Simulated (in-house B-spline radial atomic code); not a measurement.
# Po⁴⁶⁺: binding energies from hole states

Aim: binding energies of the shells of Po⁴⁶⁺, from runs with electrons taken out, set against the orbital energies of the parent.

Program: in-house B-spline radial atomic code version 1. Level of theory: Dirac-Hartree-Fock, average of configuration, Fermi nucleus, basis-set limit. These are calculated values, not measurements, unless marked.

## 1. Starting point

| Property | Result |
| --- | --- |
| element | polonium (Z = 84) |
| charge | +46 |
| electrons | 38 |
| configuration | [Kr] 4d2 |
| Hamiltonian | Dirac-Coulomb |
| nucleus | Fermi, rms radius 5.563 fm |

The outer shells:

[Kr] 4d2
```
[Kr] core
4d [↑ ][↑ ][  ][  ][  ]
```

The boxes draw the filling by Hund's rule, which heavy ions in jj coupling don't follow; these runs average over all states of the configuration.

Input settings:

```ini
Z = 84
electrons = 38.0
configuration = [Kr] 4d2
hamiltonian = dirac
method = hf
spin_polarised = False
nucleus = fermi
rms_radius = 5.5628
mass_number = 209
atomic_mass = 208.982430361
speed_of_light = 137.035999084
```

This reference run was done before. Its total energy is -20783.745497 hartree, and its levels are (the highest eight at most):

```tsv
orbital	occupation	energy (eV)	<r> (bohr)
3p3/2	4	-5535.31	0.1720
3d3/2	4	-5050.64	0.1493
3d5/2	6	-4929.43	0.1540
4s1/2	2	-2941.90	0.3371
4p1/2	2	-2798.81	0.3333
4p3/2	4	-2615.43	0.3564
4d3/2	0.8	-2415.21	0.3438
4d5/2	1.2	-2377.22	0.3503
```

## 2. The 3d3/2 hole

In configurations, a minus sign after the shell means j = l − 1/2 and a plus sign j = l + 1/2; the count of electrons follows.

The settings differ from step 1 so:

```diff
@@ -1,4 +1,4 @@
 Z = 84
-electrons = 38.0
-configuration = [Kr] 4d2
+electrons = 37.0
+configuration = 1s2 2s2 2p6 3s2 3p6 3d-3 3d+6 4s2 4p6 4d2
 hamiltonian = dirac
```

Results of the run (chosen fields of its result record, rounded):

```text
{
  "status": "converged",
  "scf [iteration, energy, orbital gradient]": [
    [1, -20453.4079915, 11.1],
    [2, -20595.1355567, 1.56],
    [3, -20597.8271293, 0.664],
    [4, -20598.3231898, 0.283],
    [5, -20598.4319129, 0.0406],
    [6, -20598.4343088, 0.00027],
    [7, -20598.434309, 6.69e-06],
    [8, -20598.434309, 1.06e-07]
  ],
  "energy [hartree]": {"total": -20598.434309, "kinetic": 24435.6899799, "nuclear": -48857.3269897, "coulomb": 4119.01737652, "exact_exchange": -295.814675712},
  "breit [hartree]": {"gaunt": 29.15648, "retardation": -3.039101, "frequency_dependence": -0.6452486},
  "qed [hartree]": {"self_energy": 23.18365, "uehling": -5.074871, "wichmann_kroll": 0.2413106},
  "total_with_corrections [hartree]": -20554.5782967,
  "orbitals [hartree, bohr; first row names the columns]": [
    ["name", "occ", "eps", "<r>"],
    ["1s1/2", 2.0, -3535.2944, 0.01554],
    ["2s1/2", 2.0, -717.57119, 0.06456],
    ["2p1/2", 2.0, -692.16765, 0.052897],
    ["2p3/2", 4.0, -601.82658, 0.062001],
    ["3s1/2", 2.0, -240.71323, 0.16514],
    ["3p1/2", 2.0, -229.3718, 0.15583],
    ["3p3/2", 4.0, -208.29866, 0.1711],
    ["3d3/2", 3.0, -190.90118, 0.14826],
    ["3d5/2", 6.0, -186.44244, 0.15295],
    ["4s1/2", 2.0, -111.2554, 0.33418],
    ["4p1/2", 2.0, -106.01435, 0.33007],
    ["4p3/2", 4.0, -99.141626, 0.35273],
    ["4d3/2", 0.8, -91.830749, 0.33967],
    ["4d5/2", 1.2, -90.471057, 0.34569]
  ],
  "sum_r [bohr^k]": {"-1": 581.706, "1": 6.628827, "2": 1.862394},
  "energy_minus_base [hartree]": 185.311188,
  "energy_minus_base_with_corrections [hartree]": 185.084592
}
```

Run time: 0.52 s. Hardware: 1 thread, shared host.

energy_minus_base is the energy less that of the reference run.

## 3. The 3d5/2 hole

The settings differ from step 2 so:

```diff
@@ -2,3 +2,3 @@
 electrons = 37.0
-configuration = 1s2 2s2 2p6 3s2 3p6 3d-3 3d+6 4s2 4p6 4d2
+configuration = 1s2 2s2 2p6 3s2 3p6 3d-4 3d+5 4s2 4p6 4d2
 hamiltonian = dirac
```

Result record:

```text
{
  "status": "converged",
  "scf [iteration, energy, orbital gradient]": [
    [1, -20458.2611014, 11.1],
    [2, -20599.5633647, 1.55],
    [3, -20602.2618947, 0.661],
    [4, -20602.7584664, 0.281],
    [5, -20602.8670319, 0.0415],
    [6, -20602.8694531, 0.000288],
    [7, -20602.8694532, 6.8e-06],
    [8, -20602.8694532, 1.03e-07]
  ],
  "energy [hartree]": {"total": -20602.8694532, "kinetic": 24449.1743342, "nuclear": -48878.5775564, "coulomb": 4122.55601608, "exact_exchange": -296.022247077},
  "breit [hartree]": {"gaunt": 29.23302, "retardation": -3.039777, "frequency_dependence": -0.6422183},
  "qed [hartree]": {"self_energy": 23.17194, "uehling": -5.074682, "wichmann_kroll": 0.2413019},
  "total_with_corrections [hartree]": -20558.9460982,
  "orbitals [hartree, bohr; first row names the columns]": [
    ["name", "occ", "eps", "<r>"],
    ["1s1/2", 2.0, -3535.0371, 0.01554],
    ["2s1/2", 2.0, -717.3779, 0.064565],
    ["2p1/2", 2.0, -692.17855, 0.052924],
    ["2p3/2", 4.0, -601.48797, 0.061993],
    ["3s1/2", 2.0, -240.65194, 0.16517],
    ["3p1/2", 2.0, -229.69222, 0.15579],
    ["3p3/2", 4.0, -208.07396, 0.17119],
    ["3d3/2", 4.0, -190.8952, 0.14836],
    ["3d5/2", 5.0, -186.32826, 0.15298],
    ["4s1/2", 2.0, -111.24047, 0.33422],
    ["4p1/2", 2.0, -106.02949, 0.33005],
    ["4p3/2", 4.0, -99.112957, 0.35281],
    ["4d3/2", 0.8, -91.895147, 0.33932],
    ["4d5/2", 1.2, -90.402107, 0.34602]
  ],
  "sum_r [bohr^k]": {"-1": 581.959, "1": 6.625495, "2": 1.861592},
  "energy_minus_base [hartree]": 180.876043,
  "energy_minus_base_with_corrections [hartree]": 180.71679
}
```

It took 0.53 s on 1 thread, shared host.

## 4. The 4s hole

The settings differ from step 3 so:

```diff
@@ -2,3 +2,3 @@
 electrons = 37.0
-configuration = 1s2 2s2 2p6 3s2 3p6 3d-4 3d+5 4s2 4p6 4d2
+configuration = 1s2 2s2 2p6 3s2 3p6 3d10 4s1 4p6 4d2
 hamiltonian = dirac
```

Result record:

```text
{
  "status": "converged",
  "scf [iteration, energy, orbital gradient]": [
    [1, -20529.9319581, 10.9],
    [2, -20671.820287, 1.65],
    [3, -20674.9758723, 0.695],
    [4, -20675.5434305, 0.292],
    [5, -20675.663232, 0.0463],
    [6, -20675.6663514, 0.000419],
    [7, -20675.6663517, 6.36e-06],
    [8, -20675.6663517, 9.75e-08]
  ],
  "energy [hartree]": {"total": -20675.6663517, "kinetic": 24494.5918291, "nuclear": -49065.2321911, "coulomb": 4195.32176096, "exact_exchange": -300.347750688},
  "breit [hartree]": {"gaunt": 29.3123, "retardation": -3.053904, "frequency_dependence": -0.6447147},
  "qed [hartree]": {"self_energy": 23.05875, "uehling": -5.049327, "wichmann_kroll": 0.2401434},
  "total_with_corrections [hartree]": -20631.7694679,
  "orbitals [hartree, bohr; first row names the columns]": [
    ["name", "occ", "eps", "<r>"],
    ["1s1/2", 2.0, -3532.252, 0.015539],
    ["2s1/2", 2.0, -714.39779, 0.064595],
    ["2p1/2", 2.0, -689.15834, 0.052933],
    ["2p3/2", 4.0, -598.63497, 0.062032],
    ["3s1/2", 2.0, -238.78337, 0.16584],
    ["3p1/2", 2.0, -227.69799, 0.15636],
    ["3p3/2", 4.0, -206.46376, 0.1718],
    ["3d3/2", 4.0, -188.73805, 0.14913],
    ["3d5/2", 6.0, -184.26933, 0.15382],
    ["4s1/2", 1.0, -110.71144, 0.33554],
    ["4p1/2", 2.0, -105.16711, 0.33184],
    ["4p3/2", 4.0, -98.352835, 0.35482],
    ["4d3/2", 0.8, -91.197837, 0.34164],
    ["4d5/2", 1.2, -89.779079, 0.34809]
  ],
  "sum_r [bohr^k]": {"-1": 584.1807, "1": 6.474737, "2": 1.781403},
  "energy_minus_base [hartree]": 108.079145,
  "energy_minus_base_with_corrections [hartree]": 107.893421
}
```

Wall time 0.55 s (1 thread, shared host).

Radial density 4πr²n(r) and radial functions P(r) = rR(r):

```tsv
r (bohr)	4πr²n	4s1/2	4d5/2
0.00123	19.05	0.2847	0.0000
0.00177	30.97	0.3592	0.0001
0.00254	48.20	0.4405	0.0004
0.00366	71.18	0.5196	0.0011
0.00526	96.71	0.5736	0.0030
0.00758	117.8	0.5658	0.0083
0.0109	124.5	0.4438	0.0219
0.0157	115.8	0.1560	0.0562
0.0226	111.5	-0.2927	0.1361
0.0325	134.4	-0.7510	0.3028
0.0468	157.2	-0.8637	0.6008
0.0674	133.6	-0.2494	0.9988
0.0970	122.9	0.8672	1.2454
0.140	140.3	1.2198	0.8321
0.201	79.44	-0.2018	-0.4666
0.289	43.79	-1.9220	-1.7781
0.416	27.10	-1.6773	-1.6960
0.599	3.067	-0.4811	-0.6358
0.863	0.03134	-0.0369	-0.0751
1.24	1.326e-05	-0.0005	-0.0019
```

On the record's full grid the radial density has clear maxima near r = 0.011, 0.047, 0.14 bohr.

## 5. The 4p1/2 hole

The settings differ from step 4 so:

```diff
@@ -2,3 +2,3 @@
 electrons = 37.0
-configuration = 1s2 2s2 2p6 3s2 3p6 3d10 4s1 4p6 4d2
+configuration = 1s2 2s2 2p6 3s2 3p6 3d10 4s2 4p-1 4p+4 4d2
 hamiltonian = dirac
```

Result record:

```text
{
  "status": "converged",
  "scf [iteration, energy, orbital gradient]": [
    [1, -20534.9279093, 11.2],
    [2, -20677.1080964, 1.65],
    [3, -20680.2416896, 0.695],
    [4, -20680.8062177, 0.293],
    [5, -20680.9255832, 0.0461],
    [6, -20680.928674, 0.000406],
    [7, -20680.9286742, 6.82e-06],
    [8, -20680.9286742, 1.03e-07]
  ],
  "energy [hartree]": {"total": -20680.9286742, "kinetic": 24501.77286, "nuclear": -49075.1768607, "coulomb": 4193.48468416, "exact_exchange": -301.009357708},
  "breit [hartree]": {"gaunt": 29.24465, "retardation": -3.045814, "frequency_dependence": -0.6458056},
  "qed [hartree]": {"self_energy": 23.15446, "uehling": -5.069504, "wichmann_kroll": 0.2410271},
  "total_with_corrections [hartree]": -20637.0158519,
  "orbitals [hartree, bohr; first row names the columns]": [
    ["name", "occ", "eps", "<r>"],
    ["1s1/2", 2.0, -3532.4553, 0.015539],
    ["2s1/2", 2.0, -714.53611, 0.064583],
    ["2p1/2", 2.0, -689.18295, 0.052939],
    ["2p3/2", 4.0, -598.73761, 0.062027],
    ["3s1/2", 2.0, -238.90443, 0.16564],
    ["3p1/2", 2.0, -227.6416, 0.15654],
    ["3p3/2", 4.0, -206.52109, 0.17178],
    ["3d3/2", 4.0, -188.75393, 0.14911],
    ["3d5/2", 6.0, -184.31491, 0.1538],
    ["4s1/2", 2.0, -110.42484, 0.33582],
    ["4p1/2", 1.0, -105.47943, 0.33152],
    ["4p3/2", 4.0, -98.521482, 0.35459],
    ["4d3/2", 0.8, -91.05611, 0.34174],
    ["4d5/2", 1.2, -89.843897, 0.348]
  ],
  "sum_r [bohr^k]": {"-1": 584.2994, "1": 6.477493, "2": 1.78262},
  "energy_minus_base [hartree]": 102.816822,
  "energy_minus_base_with_corrections [hartree]": 102.647037
}
```

Run time: 0.53 s. Hardware: 1 thread, shared host.

## 6. The 4p3/2 hole

The settings differ from step 5 so:

```diff
@@ -2,3 +2,3 @@
 electrons = 37.0
-configuration = 1s2 2s2 2p6 3s2 3p6 3d10 4s2 4p-1 4p+4 4d2
+configuration = 1s2 2s2 2p6 3s2 3p6 3d10 4s2 4p-2 4p+3 4d2
 hamiltonian = dirac
```

Result record:

```text
{
  "status": "converged",
  "scf [iteration, energy, orbital gradient]": [
    [1, -20542.0779497, 10.9],
    [2, -20683.8257686, 1.65],
    [3, -20686.9725273, 0.695],
    [4, -20687.5388048, 0.292],
    [5, -20687.6582876, 0.0463],
    [6, -20687.6614122, 0.000415],
    [7, -20687.6614123, 7.02e-06],
    [8, -20687.6614123, 1.21e-07]
  ],
  "energy [hartree]": {"total": -20687.6614123, "kinetic": 24526.0144529, "nuclear": -49111.9189864, "coulomb": 4199.54011946, "exact_exchange": -301.29699831},
  "breit [hartree]": {"gaunt": 29.30668, "retardation": -3.045363, "frequency_dependence": -0.6338441},
  "qed [hartree]": {"self_energy": 23.15166, "uehling": -5.072488, "wichmann_kroll": 0.2411896},
  "total_with_corrections [hartree]": -20643.6798425,
  "orbitals [hartree, bohr; first row names the columns]": [
    ["name", "occ", "eps", "<r>"],
    ["1s1/2", 2.0, -3532.1149, 0.015539],
    ["2s1/2", 2.0, -714.33084, 0.064586],
    ["2p1/2", 2.0, -689.05953, 0.052932],
    ["2p3/2", 4.0, -598.49482, 0.062037],
    ["3s1/2", 2.0, -238.74026, 0.16568],
    ["3p1/2", 2.0, -227.59709, 0.15636],
    ["3p3/2", 4.0, -206.31169, 0.17203],
    ["3d3/2", 4.0, -188.61996, 0.14914],
    ["3d5/2", 6.0, -184.13761, 0.15383],
    ["4s1/2", 2.0, -110.34999, 0.33584],
    ["4p1/2", 2.0, -105.26001, 0.33187],
    ["4p3/2", 3.0, -98.489156, 0.35451],
    ["4d3/2", 0.8, -91.164861, 0.34177],
    ["4d5/2", 1.2, -89.651712, 0.34823]
  ],
  "sum_r [bohr^k]": {"-1": 584.7368, "1": 6.456299, "2": 1.766218},
  "energy_minus_base [hartree]": 96.0840843,
  "energy_minus_base_with_corrections [hartree]": 95.983046
}
```

It took 0.56 s on 1 thread, shared host.

## 7. The 4d hole

The settings differ from step 6 so:

```diff
@@ -2,3 +2,3 @@
 electrons = 37.0
-configuration = 1s2 2s2 2p6 3s2 3p6 3d10 4s2 4p-2 4p+3 4d2
+configuration = 1s2 2s2 2p6 3s2 3p6 3d10 4s2 4p6 4d1
 hamiltonian = dirac
```

Result record:

```text
{
  "status": "converged",
  "scf [iteration, energy, orbital gradient]": [
    [1, -20549.4879294, 10.9],
    [2, -20692.1772066, 1.64],
    [3, -20695.1908454, 0.693],
    [4, -20695.7393575, 0.293],
    [5, -20695.8570135, 0.0453],
    [6, -20695.8598861, 0.000322],
    [7, -20695.8598862, 6.8e-06],
    [8, -20695.8598862, 1.27e-07]
  ],
  "energy [hartree]": {"total": -20695.8598862, "kinetic": 24536.7691052, "nuclear": -49128.5716007, "coulomb": 4199.75172083, "exact_exchange": -303.809111624},
  "breit [hartree]": {"gaunt": 29.36247, "retardation": -3.055578, "frequency_dependence": -0.6429956},
  "qed [hartree]": {"self_energy": 23.16592, "uehling": -5.072545, "wichmann_kroll": 0.2412002},
  "total_with_corrections [hartree]": -20651.8276248,
  "orbitals [hartree, bohr; first row names the columns]": [
    ["name", "occ", "eps", "<r>"],
    ["1s1/2", 2.0, -3531.9933, 0.015539],
    ["2s1/2", 2.0, -714.41236, 0.064588],
    ["2p1/2", 2.0, -689.09102, 0.052935],
    ["2p3/2", 4.0, -598.58965, 0.062033],
    ["3s1/2", 2.0, -238.83552, 0.16565],
    ["3p1/2", 2.0, -227.67056, 0.15633],
    ["3p3/2", 4.0, -206.43334, 0.17178],
    ["3d3/2", 4.0, -188.68551, 0.14912],
    ["3d5/2", 6.0, -184.21627, 0.15381],
    ["4s1/2", 2.0, -110.53796, 0.33578],
    ["4p1/2", 2.0, -105.26214, 0.33185],
    ["4p3/2", 4.0, -98.451917, 0.35469],
    ["4d3/2", 0.4, -91.221446, 0.34167],
    ["4d5/2", 0.6, -89.80635, 0.3481]
  ],
  "sum_r [bohr^k]": {"-1": 584.9351, "1": 6.464278, "2": 1.771303},
  "energy_minus_base [hartree]": 87.8856104,
  "energy_minus_base_with_corrections [hartree]": 87.8352636
}
```

Wall time 0.51 s (1 thread, shared host).

## 8. Results

| hole | ΔSCF (eV) | with Breit, QED, recoil (eV) | −ε of the parent (eV) | −ε less ΔSCF (eV) |
| --- | --- | --- | --- | --- |
| 3d3/2 | 5042.57 | 5036.41 | 5050.64 | 8.06 |
| 3d5/2 | 4921.89 | 4917.55 | 4929.43 | 7.54 |
| 4s | 2940.98 | 2935.93 | 2941.90 | 0.91 |
| 4p1/2 | 2797.79 | 2793.17 | 2798.81 | 1.03 |
| 4p3/2 | 2614.58 | 2611.83 | 2615.43 | 0.85 |
| 4d | 2391.49 | 2390.12 | - | - |

**Reading.** Koopmans' values overshoot, as they freeze the orbitals; relaxation lowers the cost by 8.1 eV for 3d3/2 and 0.85 eV for 4p3/2. The spin-orbit splitting of the 3d hole is 118.85 eV with those corrections. Two partly filled shells share a symmetry and can mix in the average, which may lower the energy, in these hole states: 3d3/2; 3d5/2. A dash stands where an open shell is averaged over j, so that no single parent level belongs to the hole. Values are for the free ion, measured from the vacuum level.
